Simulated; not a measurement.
**A C(100) slab cut from the Fd-3m phase: a line through an energy map**

Computed with an electronic-structure code (DFT LDA, scalar-relativistic, plane waves, PAW, unless a step's input says otherwise).

### Step 1. The structure to begin with

It takes space group Pm (No. 6, monoclinic). Conventional cell: a = 4.995 Å, b = 2.497 Å, c = 20.566 Å, α = 90.00°, β = 90.00°, γ = 90.00°. C (site symmetry m) is surrounded by 2 H at 1.04 Å. Around C (site symmetry m) lie 4 C at 1.53 Å. C (site symmetry m) is surrounded by 4 C at 1.50 to 1.53 Å. C (site symmetry m) has 4 C at 1.51 to 1.53 Å as nearest neighbours.

Structure file:

```xyz
22
Lattice="2.4973 0.0000 0.0000 0.0000 4.9946 0.0000 0.0000 0.0000 20.5659" Properties=species:S:1:pos:R:3 pbc="T T T"
C     0.0000    1.2487    4.6524
C     0.0000    3.7460    4.6524
C     0.0000    2.4973    5.5353
C     0.0000    0.0000    5.5353
C     1.2487    2.4973    6.4183
C     1.2487    0.0000    6.4183
C     1.2487    3.7460    7.3012
C     1.2487    1.2487    7.3012
C     0.0000    3.7648    8.1256
C     0.0000    1.2277    8.1491
C     0.0000   -0.0344    9.0689
C     0.0000    2.5173    8.9065
C     1.2487   -0.0510    9.9729
C     1.2487    2.5438    9.7034
C     1.2487    1.2803   10.6522
C     1.2487    3.6218   10.8205
C     0.0000    1.8082   11.1215
C     0.0000    3.1319   11.6915
H    -0.7102    1.2508    3.8884
H     0.7102    1.2508    3.8884
H     0.7102    3.7438    3.8884
H    -0.7102    3.7438    3.8884
```

This is the start of the line's first point, built on a substrate relaxed beforehand with the same method.

### Step 2. What is varied

Atoms count from 1 in the order of the input.

Two atoms of the surface dimers are held at set heights.

The axes are (1) height of C17 above its place in the flat dimer: 7 values from −0.431 to 0.417 Å; (2) height of C18 above its place in the flat dimer: 7 values from −0.431 to 0.417 Å.

Relaxed at each point: all atoms of the upper layers, but for the two heights. Points are written as (first, second).

### Step 3. Grid point (−0.431 Å, 0.139 Å)

Contents of input.yaml:

```yaml
crystal:
  lattice:
    - [2.497315497, 0.0, 0.0]
    - [0.0, 4.9946309939, 0.0]
    - [0.0, 0.0, 20.5658806949]
  atoms:
    - { symbol: C, position: [0.0, 0.25, 0.2262196243] }
    - { symbol: C, position: [0.0, 0.75, 0.2262196243] }
    - { symbol: C, position: [0.0, 0.5, 0.2691516229] }
    - { symbol: C, position: [0.0, 0.0, 0.2691516229] }
    - { symbol: C, position: [0.5, 0.5, 0.3120836215] }
    - { symbol: C, position: [0.5, 0.0, 0.3120836215] }
    - { symbol: C, position: [0.5, 0.75, 0.3550156201] }
    - { symbol: C, position: [0.5, 0.25, 0.3550156201] }
    - { symbol: C, position: [0.0, 0.7537628762, 0.3951032394] }
    - { symbol: C, position: [0.0, 0.2457946728, 0.3962437492] }
    - { symbol: C, position: [0.0, -0.0068828321, 0.4409660699] }
    - { symbol: C, position: [0.0, 0.5039930273, 0.4330712879] }
    - { symbol: C, position: [0.5, -0.010204774, 0.4849222072] }
    - { symbol: C, position: [0.5, 0.5093102886, 0.4718225093] }
    - { symbol: C, position: [0.5, 0.256339758, 0.5179560585] }
    - { symbol: C, position: [0.5, 0.7251420054, 0.5261380047] }
    - { symbol: C, position: [0.0, 0.3620205012, 0.5407756523] }
    - { symbol: C, position: [0.0, 0.627045726, 0.5684914602] }
    - { symbol: H, position: [-0.2843917683, 0.2504266612, 0.1890712551] }
    - { symbol: H, position: [0.2843917683, 0.2504266612, 0.1890712551] }
    - { symbol: H, position: [0.2843917683, 0.7495733388, 0.1890712551] }
    - { symbol: H, position: [-0.2843917683, 0.7495733388, 0.1890712551] }
basis:
  ecutwfc: 420
kpoints:
  mp_grid: { grid: [10, 5, 1] }
hamiltonian:
  xc: lda
scf:
  occupations: { method: gaussian, width: 0.05 }
output:
  forces: true
  eigenvalues: true
  write_density: true
  write_potential: true
  elf: true
  volumetric_format: npy
relax:
  adjacent_minimum: "off"
  f_tol: 0.03
  max_steps: 30
  constraints:
    - { sites: [0, 1, 2, 3, 4, 5, 6, 7, 18, 19, 20, 21] }
    - { sites: [16, 17], fix: z }
efield:
  axis: 3
  dipole_correction: true
  ramp_width: 0.04
```

The run is started by

```
$ dft run input.yaml --threads 4 --pin off --max-ram 12288MiB --backend cpu --events-out ev --progress --plain --runs-dir out
```

Q: Estimate wall time and peak memory on 4 threads of Arm Neoverse V2, shared host.

About 31 s, with a peak of 0.7 GiB.
